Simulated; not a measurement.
AlInSb2:

```
Sb In Al
1.0
     4.50617    0.00000    0.00000
     0.00000    4.50617    0.00000
     0.00000    0.00000    6.34882
Sb In Al
2 1 1
Direct
  0.50000 0.00000 0.76663
  0.00000 0.50000 0.23337
  0.50000 0.50000 0.50000
  0.00000 0.00000 0.00000
```

The cell comes from a database or a generator and needn't be the stable form of this composition.

Base run:

- Program: an electronic-structure code
- Functional: LDA
- Potentials or basis: built-in PAW
- Cutoff: 420 eV (not typed: the program's choice for these potentials)
- k mesh: 6 × 6 × 4
- Occupations: fermi-dirac, width 0.05 eV
- Spin: no spin polarisation

Its results: band gap on the k mesh 0.26 eV, direct; pressure -2.0 GPa; largest force 0.055 eV/Å.

The run is repeated on the same cell with these changes: functional from LDA to r2SCAN; cutoff from 420 eV (not typed: the program's choice for these potentials) to 500 eV (not typed: the program's choice for these potentials). What comes out?

Band gap on the k mesh 0.94 eV, direct; pressure -0.1 GPa; largest force 0.022 eV/Å.

r2SCAN gives the wider gap, since meta-GGAs in the generalised Kohn-Sham scheme recover part of the derivative discontinuity.

Caveats: spin-orbit coupling is left out, which moves the levels of the heavy elements; the PAW data sets come from PBE, with cores solved anew for the run's functional, which leaves a small shift of forces and pressure.

Wall time of the runs with 4 atoms in the input: LDA band structure, 32 s; r2SCAN band structure, 40 s. They ran on 2 threads of Arm Neoverse V2. Launch command: `dft run input.yaml --threads 2 --pin off --max-ram 5632MiB --backend cpu --events-out ev --progress --plain --runs-dir out`. Each time covers all that its run computed. The hosts were shared, so the times are rough. The program was a development build.
